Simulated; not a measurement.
**MgBr+ (triplet): PBE0, B3LYP, BHLYP over a scan of the distance Br1–Mg2, cc-pVDZ**

Aim: run MgBr+ (triplet) with these functionals over a scan of the distance Br1–Mg2, and hold them against the top wave-function level at the same points.

The runs use an electronic-structure code, Gaussian basis; cc-pVDZ, all electrons in the functionals.

To be run: PBE0, B3LYP, BHLYP, at 2.287 Å; 2.606 Å; 2.832 Å; 3.085 Å; 3.502 Å; 3.844 Å; 4.559 Å; 5.274 Å; 6.289 Å; 7.645 Å; 9.591 Å.

47 further runs of the same task are left out: 22 for a known fault of the program, 2 for a mislabelled method, 19 that didn't finish, 4 set aside as unsound or not needed.

## Step 1: What is computed

The geometry derives from a PBE0/def2-TZVP stationary point (not a proven minimum). One bond is set to the value named and the two fragments are kept rigid. No spin-orbit coupling is included. The filled d shell of Br may be among the frozen orbitals whatever the setting's name suggests; the logs give the count.

2 atoms, charge 1, spin multiplicity 3.

Atoms are counted from 1 here; the program's logs count them from 0.

Bond lengths: Br1–Mg2 2.832 Å.

No dispersion term is added. B3LYP takes the VWN-RPA correlation.

The geometry shown and the zero of energy belong to the point 2.832 Å. The yardstick, UCCSDT(Q), and other wave-function levels (R restricted, U unrestricted, valence and pair active spaces) come from earlier runs.

## Step 2: PBE0, 2.287 Å

Input file in.yaml:

```yaml
crystal:
  periodic: [false, false, false]
  atoms:
    - {symbol: Br, position_ang: [0.000000, 0.000000, 0.000000]}
    - {symbol: Mg, position_ang: [0.000000, 0.000000, 2.287000]}
basis:
  gaussian: {orbitals: cc-pVDZ}
total_charge: 1
magnetization: {spin_polarized: true, initial_magnetization: 2}
hamiltonian: {xc: {name: PBE0}}
output: {forces: true, orbitals: {seedname: orbitals}}
```

Command:

```sh
$ dft run in.yaml --threads 1 --pin off --events-out ev --progress --plain --max-ram 2393MiB
```

What it wrote, cut to the lines that bear on the results:

```text
Functional definition: PBE0
  name "PBE0"
  cite "Adamo & Barone, J. Chem. Phys. 110, 6158 (1999) doi:10.1063/1.478522"
  cite "Perdew, Burke & Ernzerhof, Phys. Rev. Lett. 77, 3865 (1996) doi:10.1103/PhysRevLett.77.3865"
  parent pbe
[...]
479 factors; integrals over basis functions are off by at most 5.7e-4 eV
[...]
mean field -75469.79039508 eV, -2773.4636417578 hartree, gradient 3.0e-5 eV, S^2 2.002153; 1 other end points of the search recorded, 0 dependent functions left out
[...]
reference -75469.79042573 eV, -2773.4636428842 hartree; 24, 22 occupied and 21, 23 virtual orbitals, 479 factors
Total energy: -75469.79042573 eV, -2773.4636428842 hartree
Atom 0 at     0.000000     0.000000     0.000000 Å, force     0.000000     0.000000    -3.480533 eV/Å
Atom 1 at     0.000000     0.000000     2.287000 Å, force     0.000000    -0.000000     3.480533 eV/Å
Dipole moment:    -0.000000    -0.000000     0.704653 e Å
```

Run time: 7.5 s. Hardware: 1 thread of Intel Xeon at 2.50GHz, shared host.

From the report: ⟨S²⟩ of the determinant 2.002 (pure triplet: 2.00).

## Step 3: PBE0, 2.606 Å

Input file in.yaml:

```yaml
crystal:
  periodic: [false, false, false]
  atoms:
    - {symbol: Br, position_ang: [0.000000, 0.000000, 0.000000]}
    - {symbol: Mg, position_ang: [0.000000, 0.000000, 2.606000]}
basis:
  gaussian: {orbitals: cc-pVDZ}
total_charge: 1
magnetization: {spin_polarized: true, initial_magnetization: 2}
hamiltonian: {xc: {name: PBE0}}
output: {orbitals: {seedname: orbitals}}
```

Same command.

What it wrote, cut to the lines that bear on the results:

```text
Functional definition: PBE0
  name "PBE0"
  cite "Adamo & Barone, J. Chem. Phys. 110, 6158 (1999) doi:10.1063/1.478522"
  cite "Perdew, Burke & Ernzerhof, Phys. Rev. Lett. 77, 3865 (1996) doi:10.1103/PhysRevLett.77.3865"
  parent pbe
[...]
479 factors; integrals over basis functions are off by at most 8.4e-4 eV
[...]
mean field -75470.39529844 eV, -2773.4858715466 hartree, gradient 3.1e-5 eV, S^2 2.002358; 1 other end points of the search recorded, 0 dependent functions left out
reference -75470.39532917 eV, -2773.4858726759 hartree; 24, 22 occupied and 21, 23 virtual orbitals, 479 factors
Total energy: -75470.39532917 eV, -2773.4858726759 hartree
```

Run time: 6.5 s. Hardware: 1 thread of Intel Xeon at 2.50GHz, shared host.

From the report: ⟨S²⟩ of the determinant 2.002 (pure triplet: 2.00).

## Step 4: PBE0, 2.832 Å

Input file in.yaml:

```yaml
crystal:
  periodic: [false, false, false]
  atoms:
    - {symbol: Br, position_ang: [0.000000, 0.000000, 0.000000]}
    - {symbol: Mg, position_ang: [0.000000, 0.000000, 2.831700]}
basis:
  gaussian: {orbitals: cc-pVDZ}
total_charge: 1
magnetization: {spin_polarized: true, initial_magnetization: 2}
hamiltonian: {xc: {name: PBE0}}
output: {forces: true, orbitals: {seedname: orbitals}}
```

Same command.

What it wrote, cut to the lines that bear on the results:

```text
Functional definition: PBE0
  name "PBE0"
  cite "Adamo & Barone, J. Chem. Phys. 110, 6158 (1999) doi:10.1063/1.478522"
  cite "Perdew, Burke & Ernzerhof, Phys. Rev. Lett. 77, 3865 (1996) doi:10.1103/PhysRevLett.77.3865"
  parent pbe
[...]
479 factors; integrals over basis functions are off by at most 7.8e-4 eV
[...]
mean field -75470.48019301 eV, -2773.4889913644 hartree, gradient 1.3e-5 eV, S^2 2.002445; 1 other end points of the search recorded, 0 dependent functions left out
[...]
reference -75470.48022400 eV, -2773.4889925032 hartree; 24, 22 occupied and 21, 23 virtual orbitals, 479 factors
Total energy: -75470.48022400 eV, -2773.4889925032 hartree
Atom 0 at     0.000000     0.000000     0.000000 Å, force     0.000000     0.000000    -0.059497 eV/Å
Atom 1 at     0.000000     0.000000     2.831700 Å, force     0.000000     0.000000     0.059497 eV/Å
Dipole moment:     0.000000     0.000000     1.337320 e Å
```

Wall time 6 s (1 thread of Intel Xeon at 2.50GHz, shared host).

From the report: ⟨S²⟩ of the determinant 2.002 (pure triplet: 2.00).

## Step 5: PBE0, 3.085 Å

Input file in.yaml:

```yaml
crystal:
  periodic: [false, false, false]
  atoms:
    - {symbol: Br, position_ang: [0.000000, 0.000000, 0.000000]}
    - {symbol: Mg, position_ang: [0.000000, 0.000000, 3.085000]}
basis:
  gaussian: {orbitals: cc-pVDZ}
total_charge: 1
magnetization: {spin_polarized: true, initial_magnetization: 2}
hamiltonian: {xc: {name: PBE0}}
output: {orbitals: {seedname: orbitals}}
```

Same command.

What it wrote, cut to the lines that bear on the results:

```text
Functional definition: PBE0
  name "PBE0"
  cite "Adamo & Barone, J. Chem. Phys. 110, 6158 (1999) doi:10.1063/1.478522"
  cite "Perdew, Burke & Ernzerhof, Phys. Rev. Lett. 77, 3865 (1996) doi:10.1103/PhysRevLett.77.3865"
  parent pbe
[...]
479 factors; integrals over basis functions are off by at most 5.5e-4 eV
[...]
mean field -75470.44546306 eV, -2773.4877150622 hartree, gradient 2.0e-5 eV, S^2 2.002449; 1 other end points of the search recorded, 0 dependent functions left out
reference -75470.44549427 eV, -2773.4877162090 hartree; 24, 22 occupied and 21, 23 virtual orbitals, 479 factors
Total energy: -75470.44549427 eV, -2773.4877162090 hartree
```

Run time: 4.4 s. Hardware: 1 thread of Intel Xeon at 2.50GHz, shared host.

From the report: ⟨S²⟩ of the determinant 2.002 (pure triplet: 2.00).

From 2.832 Å: +3.4 kJ/mol.

## Step 6: PBE0, 3.502 Å

Edit in.yaml of step 5 so:

```diff
@@ -4,3 +4,3 @@
     - {symbol: Br, position_ang: [0.000000, 0.000000, 0.000000]}
-    - {symbol: Mg, position_ang: [0.000000, 0.000000, 3.085000]}
+    - {symbol: Mg, position_ang: [0.000000, 0.000000, 3.502000]}
 basis:
```

Launched as before.

What it wrote, cut to the lines that bear on the results:

```text
Functional definition: PBE0
  name "PBE0"
  cite "Adamo & Barone, J. Chem. Phys. 110, 6158 (1999) doi:10.1063/1.478522"
  cite "Perdew, Burke & Ernzerhof, Phys. Rev. Lett. 77, 3865 (1996) doi:10.1103/PhysRevLett.77.3865"
  parent pbe
[...]
479 factors; integrals over basis functions are off by at most 4.1e-4 eV
[...]
mean field -75470.29849574 eV, -2773.4823141128 hartree, gradient 2.1e-5 eV, S^2 2.002311; 1 other end points of the search recorded, 0 dependent functions left out
reference -75470.29852721 eV, -2773.4823152694 hartree; 24, 22 occupied and 21, 23 virtual orbitals, 479 factors
Total energy: -75470.29852721 eV, -2773.4823152694 hartree
```

Run time: 4.7 s. Hardware: 1 thread of Intel Xeon at 2.50GHz, shared host.

From the report: ⟨S²⟩ of the determinant 2.002 (pure triplet: 2.00).

From 2.832 Å: +17.5 kJ/mol.

## Step 7: PBE0, 3.844 Å

Edit in.yaml of step 6 so:

```diff
@@ -4,3 +4,3 @@
     - {symbol: Br, position_ang: [0.000000, 0.000000, 0.000000]}
-    - {symbol: Mg, position_ang: [0.000000, 0.000000, 3.502000]}
+    - {symbol: Mg, position_ang: [0.000000, 0.000000, 3.844000]}
 basis:
```

The command is unchanged.

What it wrote, cut to the lines that bear on the results:

```text
Functional definition: PBE0
  name "PBE0"
  cite "Adamo & Barone, J. Chem. Phys. 110, 6158 (1999) doi:10.1063/1.478522"
  cite "Perdew, Burke & Ernzerhof, Phys. Rev. Lett. 77, 3865 (1996) doi:10.1103/PhysRevLett.77.3865"
  parent pbe
[...]
479 factors; integrals over basis functions are off by at most 5.1e-4 eV
[...]
mean field -75470.18082669 eV, -2773.4779898551 hartree, gradient 1.9e-5 eV, S^2 2.002184; 1 other end points of the search recorded, 0 dependent functions left out
reference -75470.18085848 eV, -2773.4779910232 hartree; 24, 22 occupied and 21, 23 virtual orbitals, 479 factors
Total energy: -75470.18085848 eV, -2773.4779910232 hartree
```

It took 5.5 s on 1 thread of Intel Xeon at 2.50GHz, shared host.

From the report: ⟨S²⟩ of the determinant 2.002 (pure triplet: 2.00).

From 2.832 Å: +28.9 kJ/mol.

## Step 8: PBE0, 4.559 Å

Edit in.yaml of step 7 so:

```diff
@@ -4,3 +4,3 @@
     - {symbol: Br, position_ang: [0.000000, 0.000000, 0.000000]}
-    - {symbol: Mg, position_ang: [0.000000, 0.000000, 3.844000]}
+    - {symbol: Mg, position_ang: [0.000000, 0.000000, 4.559000]}
 basis:
```

The command is unchanged.

What it wrote, cut to the lines that bear on the results:

```text
Functional definition: PBE0
  name "PBE0"
  cite "Adamo & Barone, J. Chem. Phys. 110, 6158 (1999) doi:10.1063/1.478522"
  cite "Perdew, Burke & Ernzerhof, Phys. Rev. Lett. 77, 3865 (1996) doi:10.1103/PhysRevLett.77.3865"
  parent pbe
[...]
479 factors; integrals over basis functions are off by at most 2.3e-4 eV
[...]
mean field -75470.02440735 eV, -2773.4722415503 hartree, gradient 5.6e-6 eV, S^2 2.002037; 1 other end points of the search recorded, 0 dependent functions left out
reference -75470.02444018 eV, -2773.4722427568 hartree; 24, 22 occupied and 21, 23 virtual orbitals, 479 factors
Total energy: -75470.02444018 eV, -2773.4722427568 hartree
```

It took 6.5 s on 1 thread of Intel Xeon at 2.50GHz, shared host.

From the report: ⟨S²⟩ of the determinant 2.002 (pure triplet: 2.00).

From 2.832 Å: +44.0 kJ/mol.

## Step 9: PBE0, 5.274 Å

Edit in.yaml of step 8 so:

```diff
@@ -4,3 +4,3 @@
     - {symbol: Br, position_ang: [0.000000, 0.000000, 0.000000]}
-    - {symbol: Mg, position_ang: [0.000000, 0.000000, 4.559000]}
+    - {symbol: Mg, position_ang: [0.000000, 0.000000, 5.274000]}
 basis:
```

The command is unchanged.

What it wrote, cut to the lines that bear on the results:

```text
Functional definition: PBE0
  name "PBE0"
  cite "Adamo & Barone, J. Chem. Phys. 110, 6158 (1999) doi:10.1063/1.478522"
  cite "Perdew, Burke & Ernzerhof, Phys. Rev. Lett. 77, 3865 (1996) doi:10.1103/PhysRevLett.77.3865"
  parent pbe
[...]
479 factors; integrals over basis functions are off by at most 3.0e-4 eV
[...]
mean field -75469.95779615 eV, -2773.4697936337 hartree, gradient 2.1e-6 eV, S^2 2.001994; 3 other end points of the search recorded, 0 dependent functions left out
reference -75469.95783076 eV, -2773.4697949057 hartree; 24, 22 occupied and 21, 23 virtual orbitals, 479 factors
Total energy: -75469.95783076 eV, -2773.4697949057 hartree
```

Run time: 7 s. Hardware: 1 thread of Intel Xeon at 2.50GHz, shared host.

From the report: ⟨S²⟩ of the determinant 2.002 (pure triplet: 2.00).

From 2.832 Å: +50.4 kJ/mol.

## Step 10: PBE0, 6.289 Å

Edit in.yaml of step 9 so:

```diff
@@ -4,3 +4,3 @@
     - {symbol: Br, position_ang: [0.000000, 0.000000, 0.000000]}
-    - {symbol: Mg, position_ang: [0.000000, 0.000000, 5.274000]}
+    - {symbol: Mg, position_ang: [0.000000, 0.000000, 6.289000]}
 basis:
```

The command is unchanged.

What it wrote, cut to the lines that bear on the results:

```text
Functional definition: PBE0
  name "PBE0"
  cite "Adamo & Barone, J. Chem. Phys. 110, 6158 (1999) doi:10.1063/1.478522"
  cite "Perdew, Burke & Ernzerhof, Phys. Rev. Lett. 77, 3865 (1996) doi:10.1103/PhysRevLett.77.3865"
  parent pbe
[...]
479 factors; integrals over basis functions are off by at most 2.4e-4 eV
[...]
mean field -75469.91955559 eV, -2773.4683883190 hartree, gradient 1.4e-6 eV, S^2 2.001975; 3 other end points of the search recorded, 0 dependent functions left out
reference -75469.91959332 eV, -2773.4683897056 hartree; 24, 22 occupied and 21, 23 virtual orbitals, 479 factors
Total energy: -75469.91959332 eV, -2773.4683897056 hartree
```

It took 7 s on 1 thread of Intel Xeon at 2.50GHz, shared host.

From the report: ⟨S²⟩ of the determinant 2.002 (pure triplet: 2.00).

From 2.832 Å: +54.1 kJ/mol.

## Step 11: PBE0, 7.645 Å

Input file in.yaml:

```yaml
crystal:
  periodic: [false, false, false]
  atoms:
    - {symbol: Br, position_ang: [0.000000, 0.000000, 0.000000]}
    - {symbol: Mg, position_ang: [0.000000, 0.000000, 7.645000]}
basis:
  gaussian: {orbitals: cc-pVDZ}
total_charge: 1
magnetization: {spin_polarized: true, initial_magnetization: 2}
hamiltonian: {xc: {name: PBE0}}
output: {forces: true, orbitals: {seedname: orbitals}}
```

The command is unchanged.

What it wrote, cut to the lines that bear on the results:

```text
Functional definition: PBE0
  name "PBE0"
  cite "Adamo & Barone, J. Chem. Phys. 110, 6158 (1999) doi:10.1063/1.478522"
  cite "Perdew, Burke & Ernzerhof, Phys. Rev. Lett. 77, 3865 (1996) doi:10.1103/PhysRevLett.77.3865"
  parent pbe
[...]
479 factors; integrals over basis functions are off by at most 1.5e-4 eV
[...]
mean field -75469.90263568 eV, -2773.4677665239 hartree, gradient 6.1e-6 eV, S^2 2.001969; 3 other end points of the search recorded, 0 dependent functions left out
[...]
reference -75469.90267746 eV, -2773.4677680595 hartree; 24, 22 occupied and 21, 23 virtual orbitals, 479 factors
Total energy: -75469.90267746 eV, -2773.4677680595 hartree
Atom 0 at     0.000000     0.000000     0.000000 Å, force     0.000000     0.000000     0.006220 eV/Å
Atom 1 at     0.000000     0.000000     7.645000 Å, force    -0.000000    -0.000000    -0.006220 eV/Å
Dipole moment:    -0.000000     0.000000     5.666686 e Å
```

Wall time 6 s (1 thread of Intel Xeon at 2.50GHz, shared host).

From the report: ⟨S²⟩ of the determinant 2.002 (pure triplet: 2.00).

From 2.832 Å: +55.7 kJ/mol.

## Step 12: PBE0, 9.591 Å

Input file in.yaml:

```yaml
crystal:
  periodic: [false, false, false]
  atoms:
    - {symbol: Br, position_ang: [0.000000, 0.000000, 0.000000]}
    - {symbol: Mg, position_ang: [0.000000, 0.000000, 9.591000]}
basis:
  gaussian: {orbitals: cc-pVDZ}
total_charge: 1
magnetization: {spin_polarized: true, initial_magnetization: 2}
hamiltonian: {xc: {name: PBE0}}
output: {orbitals: {seedname: orbitals}}
```

Launched as before.

What it wrote, cut to the lines that bear on the results:

```text
Functional definition: PBE0
  name "PBE0"
  cite "Adamo & Barone, J. Chem. Phys. 110, 6158 (1999) doi:10.1063/1.478522"
  cite "Perdew, Burke & Ernzerhof, Phys. Rev. Lett. 77, 3865 (1996) doi:10.1103/PhysRevLett.77.3865"
  parent pbe
[...]
479 factors; integrals over basis functions are off by at most 1.5e-4 eV
[...]
mean field -75469.89587781 eV, -2773.4675181768 hartree, gradient 5.7e-6 eV, S^2 2.001969; 5 other end points of the search recorded, 0 dependent functions left out
reference -75469.89592136 eV, -2773.4675197772 hartree; 24, 22 occupied and 21, 23 virtual orbitals, 479 factors
Total energy: -75469.89592136 eV, -2773.4675197772 hartree
```

Run time: 6.5 s. Hardware: 1 thread of Intel Xeon at 2.50GHz, shared host.

From the report: ⟨S²⟩ of the determinant 2.002 (pure triplet: 2.00).

From 2.832 Å: +56.4 kJ/mol.

## Step 13: B3LYP, 2.287 Å

Input file in.yaml:

```yaml
crystal:
  periodic: [false, false, false]
  atoms:
    - {symbol: Br, position_ang: [0.000000, 0.000000, 0.000000]}
    - {symbol: Mg, position_ang: [0.000000, 0.000000, 2.287000]}
basis:
  gaussian: {orbitals: cc-pVDZ}
total_charge: 1
magnetization: {spin_polarized: true, initial_magnetization: 2}
hamiltonian: {xc: {name: B3LYP}}
```

Launched as before.

What it wrote, cut to the lines that bear on the results:

```text
Functional definition: B3LYP
  name "B3LYP"
  cite "Stephens, Devlin, Chabalowski & Frisch, J. Phys. Chem. 98, 11623 (1994) doi:10.1021/j100096a001"
  cite "Becke, Phys. Rev. A 38, 3098 (1988) doi:10.1103/PhysRevA.38.3098"
  cite "Lee, Yang & Parr, Phys. Rev. B 37, 785 (1988) doi:10.1103/PhysRevB.37.785"
  cite "Vosko, Wilk & Nusair, Can. J. Phys. 58, 1200 (1980) doi:10.1139/p80-159"
[...]
479 factors; integrals over basis functions are off by at most 5.7e-4 eV
[...]
mean field -75482.03150663 eV, -2773.9134943102 hartree, gradient 3.0e-5 eV, S^2 2.001631; 1 other end points of the search recorded, 0 dependent functions left out
reference -75482.03169961 eV, -2773.9135014020 hartree; 24, 22 occupied and 21, 23 virtual orbitals, 479 factors
Total energy: -75482.03169961 eV, -2773.9135014020 hartree
```

It took 4.6 s on 1 thread of Intel Xeon at 2.50GHz, shared host.

From the report: ⟨S²⟩ of the determinant 2.002 (pure triplet: 2.00).

## Step 14: B3LYP, 2.606 Å

Edit in.yaml of step 13 so:

```diff
@@ -4,3 +4,3 @@
     - {symbol: Br, position_ang: [0.000000, 0.000000, 0.000000]}
-    - {symbol: Mg, position_ang: [0.000000, 0.000000, 2.287000]}
+    - {symbol: Mg, position_ang: [0.000000, 0.000000, 2.606000]}
 basis:
```

The command is unchanged.

What it wrote, cut to the lines that bear on the results:

```text
Functional definition: B3LYP
  name "B3LYP"
  cite "Stephens, Devlin, Chabalowski & Frisch, J. Phys. Chem. 98, 11623 (1994) doi:10.1021/j100096a001"
  cite "Becke, Phys. Rev. A 38, 3098 (1988) doi:10.1103/PhysRevA.38.3098"
  cite "Lee, Yang & Parr, Phys. Rev. B 37, 785 (1988) doi:10.1103/PhysRevB.37.785"
  cite "Vosko, Wilk & Nusair, Can. J. Phys. 58, 1200 (1980) doi:10.1139/p80-159"
[...]
479 factors; integrals over basis functions are off by at most 8.4e-4 eV
[...]
mean field -75482.65487409 eV, -2773.9364026418 hartree, gradient 2.8e-5 eV, S^2 2.001841; 1 other end points of the search recorded, 0 dependent functions left out
reference -75482.65507083 eV, -2773.9364098716 hartree; 24, 22 occupied and 21, 23 virtual orbitals, 479 factors
Total energy: -75482.65507083 eV, -2773.9364098716 hartree
```

Run time: 6.5 s. Hardware: 1 thread of Intel Xeon at 2.50GHz, shared host.

From the report: ⟨S²⟩ of the determinant 2.002 (pure triplet: 2.00).

## Step 15: B3LYP, 2.832 Å

Edit in.yaml of step 14 so:

```diff
@@ -4,3 +4,3 @@
     - {symbol: Br, position_ang: [0.000000, 0.000000, 0.000000]}
-    - {symbol: Mg, position_ang: [0.000000, 0.000000, 2.606000]}
+    - {symbol: Mg, position_ang: [0.000000, 0.000000, 2.831700]}
 basis:
```

Launched as before.

What it wrote, cut to the lines that bear on the results:

```text
Functional definition: B3LYP
  name "B3LYP"
  cite "Stephens, Devlin, Chabalowski & Frisch, J. Phys. Chem. 98, 11623 (1994) doi:10.1021/j100096a001"
  cite "Becke, Phys. Rev. A 38, 3098 (1988) doi:10.1103/PhysRevA.38.3098"
  cite "Lee, Yang & Parr, Phys. Rev. B 37, 785 (1988) doi:10.1103/PhysRevB.37.785"
  cite "Vosko, Wilk & Nusair, Can. J. Phys. 58, 1200 (1980) doi:10.1139/p80-159"
[...]
479 factors; integrals over basis functions are off by at most 7.8e-4 eV
[...]
mean field -75482.74995783 eV, -2773.9398969047 hartree, gradient 1.0e-5 eV, S^2 2.001951; 1 other end points of the search recorded, 0 dependent functions left out
reference -75482.75015874 eV, -2773.9399042881 hartree; 24, 22 occupied and 21, 23 virtual orbitals, 479 factors
Total energy: -75482.75015874 eV, -2773.9399042881 hartree
```

Run time: 4.9 s. Hardware: 1 thread of Intel Xeon at 2.50GHz, shared host.

From the report: ⟨S²⟩ of the determinant 2.002 (pure triplet: 2.00).

## Step 16: B3LYP, 3.085 Å

Edit in.yaml of step 15 so:

```diff
@@ -4,3 +4,3 @@
     - {symbol: Br, position_ang: [0.000000, 0.000000, 0.000000]}
-    - {symbol: Mg, position_ang: [0.000000, 0.000000, 2.831700]}
+    - {symbol: Mg, position_ang: [0.000000, 0.000000, 3.085000]}
 basis:
```

Launched as before.

What it wrote, cut to the lines that bear on the results:

```text
Functional definition: B3LYP
  name "B3LYP"
  cite "Stephens, Devlin, Chabalowski & Frisch, J. Phys. Chem. 98, 11623 (1994) doi:10.1021/j100096a001"
  cite "Becke, Phys. Rev. A 38, 3098 (1988) doi:10.1103/PhysRevA.38.3098"
  cite "Lee, Yang & Parr, Phys. Rev. B 37, 785 (1988) doi:10.1103/PhysRevB.37.785"
  cite "Vosko, Wilk & Nusair, Can. J. Phys. 58, 1200 (1980) doi:10.1139/p80-159"
[...]
479 factors; integrals over basis functions are off by at most 5.5e-4 eV
[...]
mean field -75482.72496498 eV, -2773.9389784344 hartree, gradient 1.6e-5 eV, S^2 2.002001; 1 other end points of the search recorded, 0 dependent functions left out
reference -75482.72517026 eV, -2773.9389859781 hartree; 24, 22 occupied and 21, 23 virtual orbitals, 479 factors
Total energy: -75482.72517026 eV, -2773.9389859781 hartree
```

Wall time 4.7 s (1 thread of Intel Xeon at 2.50GHz, shared host).

From the report: ⟨S²⟩ of the determinant 2.002 (pure triplet: 2.00).

From 2.832 Å: +2.4 kJ/mol.

## Step 17: B3LYP, 3.502 Å

Edit in.yaml of step 16 so:

```diff
@@ -4,3 +4,3 @@
     - {symbol: Br, position_ang: [0.000000, 0.000000, 0.000000]}
-    - {symbol: Mg, position_ang: [0.000000, 0.000000, 3.085000]}
+    - {symbol: Mg, position_ang: [0.000000, 0.000000, 3.502000]}
 basis:
```

Same command.

What it wrote, cut to the lines that bear on the results:

```text
Functional definition: B3LYP
  name "B3LYP"
  cite "Stephens, Devlin, Chabalowski & Frisch, J. Phys. Chem. 98, 11623 (1994) doi:10.1021/j100096a001"
  cite "Becke, Phys. Rev. A 38, 3098 (1988) doi:10.1103/PhysRevA.38.3098"
  cite "Lee, Yang & Parr, Phys. Rev. B 37, 785 (1988) doi:10.1103/PhysRevB.37.785"
  cite "Vosko, Wilk & Nusair, Can. J. Phys. 58, 1200 (1980) doi:10.1139/p80-159"
[...]
479 factors; integrals over basis functions are off by at most 4.1e-4 eV
[...]
mean field -75482.59117474 eV, -2773.9340617339 hartree, gradient 1.7e-5 eV, S^2 2.001938; 1 other end points of the search recorded, 0 dependent functions left out
reference -75482.59138652 eV, -2773.9340695166 hartree; 24, 22 occupied and 21, 23 virtual orbitals, 479 factors
Total energy: -75482.59138652 eV, -2773.9340695166 hartree
```

It took 6 s on 1 thread of Intel Xeon at 2.50GHz, shared host.

From the report: ⟨S²⟩ of the determinant 2.002 (pure triplet: 2.00).

From 2.832 Å: +15.3 kJ/mol.

[end of part 1 of 2]
